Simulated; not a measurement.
# BaTe3Mo3: one candidate of a structure search, part 2 of 3

Where does this trial cell of BaTe3Mo3 go when cell and atoms are let free?

DFT PBE, scalar-relativistic, plane waves, PAW.

## (5) Final relaxation

The end of the coarse run is made exact in the group found at a tolerance of 0.06 Å and reduced to its primitive cell.

The input, input.yaml:

```yaml
crystal:
  lattice:
    - [5.6474833869, 0.0, 0.0]
    - [0.0, 5.6474833869, 0.0]
    - [0.0, 0.0, 5.6474833869]
  atoms:
    - { symbol: Ba, position: [0.0, 0.0, 0.0] }
    - { symbol: Te, position: [0.0, 0.5, 0.5] }
    - { symbol: Te, position: [0.5, 0.0, 0.5] }
    - { symbol: Te, position: [0.5, 0.5, 0.0] }
    - { symbol: Mo, position: [0.5, 0.0, 0.0], spin: 2.0 }
    - { symbol: Mo, position: [0.0, 0.5, 0.0], spin: 2.0 }
    - { symbol: Mo, position: [0.0, 0.0, 0.5], spin: 2.0 }
basis:
  ecutwfc: 420
kpoints:
  mp_grid: { grid: [8, 8, 8] }
hamiltonian:
  xc: pbe
scf:
  occupations: { method: gaussian, width: 0.1 }
output:
  forces: true
  stress: true
  eigenvalues: true
  populations: true
magnetization:
  spin_polarized: true
relax:
  adjacent_minimum: "off"
  f_tol: 0.01
  max_steps: 80
  cell: { stress_tol: 0.05 }
```

On the command line:

```bash
$ dft run input.yaml --threads 1 --pin off --max-ram 2048MiB --backend cpu --events-out ev --progress --plain --runs-dir out
```

Log:

```text
Warning: RAYON_NUM_THREADS=1 ignored (pool sized by the plan → 1); use --threads N
Engine: dft, aarch64-unknown-linux-gnu
Pseudopotentials: kind: paw
Pseudopotential: Ba, paw, valence charge 10, recommended cutoff 420 eV (normal), Ba.paw
Pseudopotential: Te, paw, valence charge 16, recommended cutoff 420 eV (normal), Te.paw
Pseudopotential: Mo, paw, valence charge 14, recommended cutoff 420 eV (normal), Mo.paw
Functional definition: PBE
  parameter kappa = 0.804
  parameter beta = 0.06672455060314922
  exchange = pbe_x(kappa = kappa, mu = beta*pi^2/3)
  correlation = pbe_c(beta = beta)
Crystal: 7 atoms, lattice volume = 180.121 Å³
Basis set: ecut = 420 eV, 3575 PW (Γ), exchange–correlation on 80×80×80 points (8 copies of the dense FFT grid, shifted against one another)
Bands: 64, of which v1, the nominal top of the filled ones, is band 50 counted from 1 (49 counted from 0)
Symmetry: 48 space group operations
Space group: Pm-3m (ITA 221), of the structure as read, at distance tolerance 5.6e-5 Å
Magnetic group: BNS 221.92 (UNI 1594), of the structure as read, at distance tolerance 5.6e-5 Å
k-points: 35 of 512
Non-local potential: Ba, projectors of the file, l = 0: 3, l = 1: 2, l = 2: 2, l = 3: 2
Non-local potential: Te, projectors of the file, l = 0: 2, l = 1: 2, l = 2: 2, l = 3: 2
Non-local potential: Mo, projectors of the file, l = 0: 3, l = 1: 2, l = 2: 2, l = 3: 1
PAW form: soft (Blöchl's): semilocal exchange-correlation on the pseudo side does not see the compensation charge
PAW one-centre angular grid: Ba, 194 points (default); XC on 64 Gauss nodes
PAW one-centre angular grid: Te, 590 points (default); XC on 64 Gauss nodes
PAW one-centre angular grid: Mo, 590 points (default); XC on 64 Gauss nodes
Initial density: superposition of atomic densities (chi_scale 0.1, normalization cell, long waves kept (reshape's long-wave potential 0.00 eV rms))
Starting moments: Σ|m| = 6 μB on 3 of 7 sites
Initial wavefunctions: pseudopotential atomic-orbital guess
Functional: x = pbe(κ = 0.804, μ = 0.2195149727645171), c = pbe(β = 0.06672455060314922)
SCF iter   1: F=—  HF=-41757.763948 eV  |F-HF|=—  |Δ(HF+E_count)|=         —  Δρ=4.19e-2 (↑4.19e-2 ↓3.30e-2)  dr2=3.40e1  dr2_m=1.37e-1  M=4.412 μB ∫|m|=5.122 μB  β_m=0.30  ethr=3.10e-3  ⟨swp⟩=11.9  Hψ=22638  notcnv=0
Mixer restart at iter 1: flushing history
preconditioner: auto → Kerker (q_TF=auto, 2.473 Å⁻¹)  [metal: Δε(μ)=0.009 eV  Ē_g=7.480 eV  σ=0.100 eV  W_gap=0.05  n_scr=32 (ndim 8)  ℏωp=18.4 eV  f_vac=0.010  D(μ)=7.86/eV (n_scr^D=80)]
spin=Collinear: Kerker preconditioning applied to the charge; magnetization (m = ρ↑ − ρ↓) channel mixes plain (no charge-response kernel on spin).
SCF iter   2: F=—  HF=-41753.805087 eV  |F-HF|=—  |Δ(HF+E_count)|=    3.96e0  Δρ=2.78e-2 (↑2.78e-2 ↓2.20e-2)  dr2=1.60e1  dr2_m=5.75e-2  M=4.524 μB ∫|m|=5.298 μB  β_m=0.57  ethr=3.10e-3  ⟨swp⟩=2.9  Hψ=6730  notcnv=0  defer=369
SCF iter   3: F=—  HF=-41750.349731 eV  |F-HF|=—  |Δ(HF+E_count)|=    3.46e0  Δρ=6.55e-3 (↑6.32e-3 ↓6.55e-3)  dr2=1.62e0  dr2_m=4.99e-3  M=4.714 μB ∫|m|=5.398 μB  β_m=0.72  ethr=3.10e-3  ⟨swp⟩=3.9  Hψ=7987  notcnv=0  defer=370
SCF iter   4: F=—  HF=-41750.045910 eV  |F-HF|=—  |Δ(HF+E_count)|=   3.04e-1  Δρ=4.57e-3 (↑4.57e-3 ↓2.80e-3)  dr2=1.13e-1  dr2_m=2.92e-3  M=4.854 μB ∫|m|=5.299 μB  β_m=0.78  ethr=1.62e-3  ⟨swp⟩=3.3  Hψ=7039  notcnv=0  defer=346
SCF iter   5: F=—  HF=-41750.079492 eV  |F-HF|=—  |Δ(HF+E_count)|=         —  Δρ=1.93e-3 (↑1.93e-3 ↓1.47e-3)  dr2=3.84e-2  dr2_m=1.08e-3  M=4.929 μB ∫|m|=5.333 μB  β_m=0.78  ethr=1.13e-4  ⟨swp⟩=2.2  Hψ=5861  notcnv=0  defer=346
Mixer restart at iter 5: flushing history
SCF iter   6: F=—  HF=-41750.081810 eV  |F-HF|=—  |Δ(HF+E_count)|=   2.32e-3  Δρ=1.06e-3 (↑1.06e-3 ↓9.34e-4)  dr2=1.88e-2  dr2_m=2.36e-4  M=4.947 μB ∫|m|=5.335 μB  β_m=0.78  ethr=3.84e-5  ⟨swp⟩=1.0  Hψ=4480  notcnv=0  defer=346
SCF iter   7: F=—  HF=-41750.083371 eV  |F-HF|=—  |Δ(HF+E_count)|=   1.56e-3  Δρ=3.57e-4 (↑3.57e-4 ↓3.12e-4)  dr2=3.50e-3  dr2_m=1.03e-5  M=4.975 μB ∫|m|=5.348 μB  β_m=0.95  ethr=1.88e-5  ⟨swp⟩=2.0  Hψ=5839  notcnv=0  defer=346
SCF iter   8: F=—  HF=-41750.084202 eV  |F-HF|=—  |Δ(HF+E_count)|=   8.31e-4  Δρ=1.48e-4 (↑1.38e-4 ↓1.48e-4)  dr2=1.76e-4  dr2_m=6.66e-6  M=5.000 μB ∫|m|=5.368 μB  β_m=0.97  ethr=3.50e-6  ⟨swp⟩=2.0  Hψ=7136  notcnv=0  defer=346
SCF iter   9: F=—  HF=-41750.084428 eV  |F-HF|=—  |Δ(HF+E_count)|=   2.26e-4  Δρ=6.98e-5 (↑4.95e-5 ↓6.98e-5)  dr2=2.43e-5  dr2_m=3.38e-6  M=5.009 μB ∫|m|=5.376 μB  β_m=0.99  ethr=1.76e-7  ⟨swp⟩=2.0  Hψ=7275  notcnv=0  defer=346
SCF iter  10: F=—  HF=-41750.084425 eV  |F-HF|=—  |Δ(HF+E_count)|=   3.29e-6  Δρ=2.58e-5 (↑2.34e-5 ↓2.58e-5)  dr2=5.10e-6  dr2_m=3.19e-7  M=5.010 μB ∫|m|=5.378 μB  β_m=0.99  ethr=2.43e-8  ⟨swp⟩=2.7  Hψ=8080  notcnv=0  defer=346
SCF iter  11: F=—  HF=-41750.084434 eV  |F-HF|=—  |Δ(HF+E_count)|=   8.97e-6  Δρ=7.06e-6 (↑7.06e-6 ↓6.19e-6)  dr2=3.56e-7  dr2_m=6.33e-9  M=5.011 μB ∫|m|=5.380 μB  β_m=0.95  ethr=5.10e-9  ⟨swp⟩=2.1  Hψ=7780  notcnv=0  defer=346
SCF iter  12: F=—  HF=-41750.084434 eV  |F-HF|=—  |Δ(HF+E_count)|=   4.10e-7  Δρ=4.52e-6 (↑2.58e-6 ↓4.52e-6)  dr2=6.79e-8  dr2_m=1.24e-8  M=5.011 μB ∫|m|=5.380 μB  β_m=0.97  ethr=3.56e-10  ⟨swp⟩=2.0  Hψ=7913  notcnv=0  defer=346
SCF iter  13: F=—  HF=-41750.084434 eV  |F-HF|=—  |Δ(HF+E_count)|=   6.66e-8  Δρ=1.68e-6 (↑1.68e-6 ↓9.51e-7)  dr2=1.54e-8  dr2_m=1.28e-9  M=5.011 μB ∫|m|=5.380 μB  β_m=0.99  ethr=6.79e-11  ⟨swp⟩=2.1  Hψ=7072  notcnv=0  defer=346
SCF iter  14: F=-41750.084434 eV  HF=-41750.084434 eV  |F-HF|=5.60e-10  |Δ(HF+E_count)|=   4.07e-9  Δρ=3.64e-7 (↑3.64e-7 ↓2.94e-7)  dr2=5.11e-10  dr2_m=9.05e-11  M=5.011 μB ∫|m|=5.380 μB  ethr=1.54e-11  ⟨swp⟩=14.2  Hψ=24385  notcnv=0
SCF 1 converged in 14 iterations: F = -41750.084434 eV  dr2 = 5.11e-10
relax step   1: F+E_penalty+E_count = -41750.08443440 eV  Δ(F+E_penalty+E_count) = +0.000e0 eV  max|allowed force component| = 1.121e-28 eV/Å  Δτ_max = 0.0000 Å  P = +0.876 GPa  Ω = 180.121 Å³  (14 SCF iters, dr2 threshold 1.00e-7 eV, accepted)
[... 27 lines left out ...]
relax step   2: F+E_penalty+E_count = -41750.09473509 eV  Δ(F+E_penalty+E_count) = -1.030e-2 eV  max|allowed force component| = 5.935e-30 eV/Å  Δτ_max = 0.0000 Å  P = +0.583 GPa  Ω = 185.008 Å³  energy of the carried Pulay correction = -7.412e-4 eV  (16 SCF iters, dr2 threshold 7.00e-7 eV, accepted)
[... 20 lines left out ...]
relax step   3: F+E_penalty+E_count = -41750.05568033 eV  Δ(F+E_penalty+E_count) = +3.905e-2 eV  max|allowed force component| = 2.237e-29 eV/Å  Δτ_max = 0.0000 Å  P = -1.918 GPa  Ω = 195.584 Å³  energy of the carried Pulay correction = -2.279e-3 eV  (12 SCF iters, dr2 threshold 7.00e-7 eV, rejected (line search))
[... 25 lines left out ...]
relax step   4: F+E_penalty+E_count = -41750.10082220 eV  Δ(F+E_penalty+E_count) = -6.087e-3 eV  max|allowed force component| = 4.575e-29 eV/Å  Δτ_max = 0.0000 Å  P = +0.210 GPa  Ω = 187.371 Å³  energy of the carried Pulay correction = -1.093e-3 eV  (16 SCF iters, accepted)
[... 14 lines left out ...]
relax step   5: F+E_penalty+E_count = -41750.10122413 eV  Δ(F+E_penalty+E_count) = -4.019e-4 eV  max|allowed force component| = 2.870e-29 eV/Å  Δτ_max = 0.0000 Å  P = -0.041 GPa  Ω = 188.395 Å³  energy of the carried Pulay correction = -1.243e-3 eV  (9 SCF iters, dr2 threshold 1.10e-7 eV, accepted)
[... 14 lines left out ...]
relax step   6: F+E_penalty+E_count = -41750.10241610 eV  Δ(F+E_penalty+E_count) = -1.192e-3 eV  max|allowed force component| = 6.416e-29 eV/Å  Δτ_max = 0.0000 Å  P = -0.043 GPa  Ω = 188.395 Å³  stress off target by 4.29e-2 GPa  SCF on the basis re-selected at this cell (its energy is not comparable with the rows above)  (9 SCF iters)
basis re-selected at this cell: Δ(F+E_penalty+E_count) = -1.192e-3 eV, ΔP = -0.002 GPa vs the last step (what re-selecting the basis moved, of the pressure what is left beyond the Pulay correction that the steps carried, after the strain that the cell walked since its last selection, with what the two solves' SCF thresholds leave and, on support functions, any second-order correction that the steps lacked; it is no measure of the basis error at this ecutwfc). This SCF's stress stands 4.29e-2 GPa from its target on what of the cell is left free (relax.cell.stress_tol is 5.00e-2 GPa) and its largest allowed force component is 6.42e-29 eV/Å (relax.f_tol is 1.00e-2 eV/Å): within both
SCF converged after 9 iterations
Magnetization: 7.1037 μB (53.5518 up, 46.4482 down)
Absolute magnetization: 7.6542 μB (∫|ρ↑−ρ↓|, with the PAW one-centre terms)
Spin contamination: 0.1746 ħ² per cell (⟨S²⟩ above its minimum at these occupations)
Per-site moments (μB) at R_I (Å): [(0.12496873442063672, 1.182361421345404), (-0.06016164886546164, 1.182361421345404), (-0.06016164886546176, 1.182361421345404), (-0.0601616488654608, 1.182361421345404), (1.9520080966599522, 1.182361421345404), (1.952008096659952, 1.182361421345404), (1.952008096659951, 1.182361421345404)]
Free energy (F): -41750.102416 eV
Harris-Foulkes:  -41750.102416 eV  (|F-HF|=2.91e-11)
Internal energy: -41750.067359 eV  (E = F + TS)
E sigma→0 (E₀):  -41750.084887 eV
Entropy (-TS):   -0.035058 eV (-5.008 meV/atom)
Fermi energy:    11.932598 eV
--- Per-component energies (eV) ---
  E_band       = -1185.044115
  E_kinetic    = 2042.603697
  E_local      = -7546.040829  (includes V_loc(G=0)·N_el)
  E_nonlocal   = -427.849071
  E_hartree    = 3748.193330
  E_xc         = -1087.980944
  E_vxc        = -1131.149235  (∫ρ·V_xc dr)
  E_paw        = -28825.442061  (= ΣΔE_a)
  E_vpaw       = -1618.994673  (= ΣTr[D̂ρ^β])
  E_aug_tail   = -0.000448  (compensation charges beyond the density's cutoff)
  E_ewald      = -9653.551033
  E_smearing   = -0.035058  (= −TS)
  E_closure    = -0.000000  (closes the sum)
  Σ components = -41750.102416   (vs F -41750.102416, Δ=0.00e0)
--- Forces (eV/Å), atoms counted from 1 ---
  atom   1  Ba    -0.00000000    -0.00000000     0.00000000
  atom   2  Te    -0.00000000    -0.00000000     0.00000000
  atom   3  Te    -0.00000000    -0.00000000     0.00000000
  atom   4  Te    -0.00000000    -0.00000000    -0.00000000
  atom   5  Mo     0.00000000     0.00000000    -0.00000000
  atom   6  Mo     0.00000000     0.00000000    -0.00000000
  atom   7  Mo     0.00000000     0.00000000    -0.00000000
  max |Σ_I F_I| component: 5.15e-29 eV/Å
--- Stress (GPa, compression-positive) ---
       -0.042896      -0.000000       0.000000
       -0.000000      -0.042896       0.000000
        0.000000       0.000000      -0.042896
  P = ⅓ Tr σ = -0.0429 GPa (-0.429 kbar)
--- Band table (eV; the first three rows and the last of 70) ---
  k-point 0 ↑: bands = ["-49.4112", "-49.4094", "-49.4094", "-25.1721", "-25.1721", "-25.1705", "-25.1414", "-25.1414", "-25.1414", "-25.1347", "-25.1332", "-25.1332", "-25.1302", "-25.1302", "-25.1302", "-25.1251", "-25.1251", "-25.1251", "-23.6994", "-23.6994", "-23.6994", "-23.6959", "-23.6959", "-23.6959", "-23.5184", "-23.5184", "-23.5184", "-15.3086", "-0.7902", "-0.7902", "-0.7902", "-0.2849", "0.7207", "0.7207", "8.0613", "8.0613", "8.0613", "8.8719", "8.8719", "8.8719", "9.4831", "9.4831", "9.4831", "9.7162", "9.7162", "10.4485", "10.5876", "10.5876", "10.5876", "10.9176", "11.2590", "11.2590", "11.2590", "11.5341", "11.5341", "11.5722", "11.5722", "11.5722", "13.0896", "13.0896", "13.3283", "16.2720", "17.9214", "17.9214"]
[... 3 lines left out ...]
--- Relaxed structure (5 steps of the walk, 4 accepted, 1 SCFs on fresh bases) ---
  F+E_penalty+E_count = -41750.10241610 eV   max|allowed force component| = 6.416e-29 eV/Å   (the final SCF, on the basis selected at the relaxed cell)
  cell:  # Å, volume = 188.3948 Å³
    - [5.732661436826201, 1.9259299443872356e-34, -4.814824860968089e-34]
    - [-9.62964972193618e-34, 5.732661436826201, 0.0]
    - [-9.629649721936177e-35, 0.0, 5.732661436826201]
  atoms:
    - { symbol: Ba, position: [2.500846003656467e-34, -1.7051222752200555e-34, 1.461533378759305e-35] }
    - { symbol: Te, position: [-3.4102445504395158e-34, 0.49999999999999994, 0.49999999999999994] }
    - { symbol: Te, position: [0.49999999999999994, 2.273496366960797e-35, 0.49999999999999994] }
    - { symbol: Te, position: [0.49999999999999994, 0.49999999999999994, 3.247851952803052e-36] }
    - { symbol: Mo, position: [0.49999999999999994, 1.2504230018273864e-34, -3.085459355159538e-35] }
    - { symbol: Mo, position: [1.3640978201758904e-34, 0.49999999999999994, 3.247851952800467e-36] }
    - { symbol: Mo, position: [-3.410244550439538e-35, -7.957237284356665e-35, 0.49999999999999994] }
--- Löwdin populations: 7 sites ---
  site symbol       q [e]    m [muB]
     0     Ba      8.0900     0.1549
     1     Te     16.0706    -0.1197
     2     Te     16.0706    -0.1197
     3     Te     16.0706    -0.1197
     4     Mo     14.2550     2.4161
     5     Mo     14.2550     2.4161
     6     Mo     14.2550     2.4161
  spilling = 0.009330 (of n_electrons = 100.000000)
```

Run time: 10 min. Hardware: 1 thread of Arm Neoverse V1, shared host; peak memory 0.88 GiB.

Step by step:

| step | energy from step 1 (eV/cell) | largest force component (eV/Å) | pressure (GPa) | volume (Å³) |
| --- | --- | --- | --- | --- |
| 1 | 0.0000 | 0.0000 | 0.88 | 180.12 |
| 2 | -0.0103 | 0.0000 | 0.58 | 185.01 |
| 3 | 0.0288 | 0.0000 | -1.92 | 195.58 |
| 4 | -0.0164 | 0.0000 | 0.21 | 187.37 |
| 5 | -0.0168 | 0.0000 | -0.04 | 188.39 |
| 6 | -0.0180 | 0.0000 | -0.04 | 188.39 |

Step 1 is the start. Step 6 repeats the geometry before it on a plane-wave basis chosen anew for that cell, so its energy need not be comparable with the rows above. Step 3 was tried and not accepted.

|  | before | after | change |
| --- | --- | --- | --- |
| a (Å) | 5.647 | 5.733 | +1.5 % |
| b (Å) | 5.647 | 5.733 | +1.5 % |
| c (Å) | 5.647 | 5.733 | +1.5 % |
| volume (Å³/atom) | 25.73 | 26.91 | +4.6 % |
| shortest distance (Å) | 2.824 | 2.866 | +1.5 % |
| space group (0.01 Å) | Pm-3m | Pm-3m | same |

Forces and stress were held to the start's 48 operations: a distortion of lower symmetry was not tested.

Site by site:

| atom | moment in the atom's sphere (μB) | Löwdin electrons |
| --- | --- | --- |
| Ba1 | 0.12 | 8.09 |
| Te2 | -0.06 | 16.07 |
| Te3 | -0.06 | 16.07 |
| Te4 | -0.06 | 16.07 |
| Mo5 | 1.95 | 14.25 |
| Mo6 | 1.95 | 14.25 |
| Mo7 | 1.95 | 14.25 |

The Löwdin counts miss 0.93 of the 100 electrons, which the atomic orbitals do not span, so they are no charges.

(Continued in part 3 of 3.)
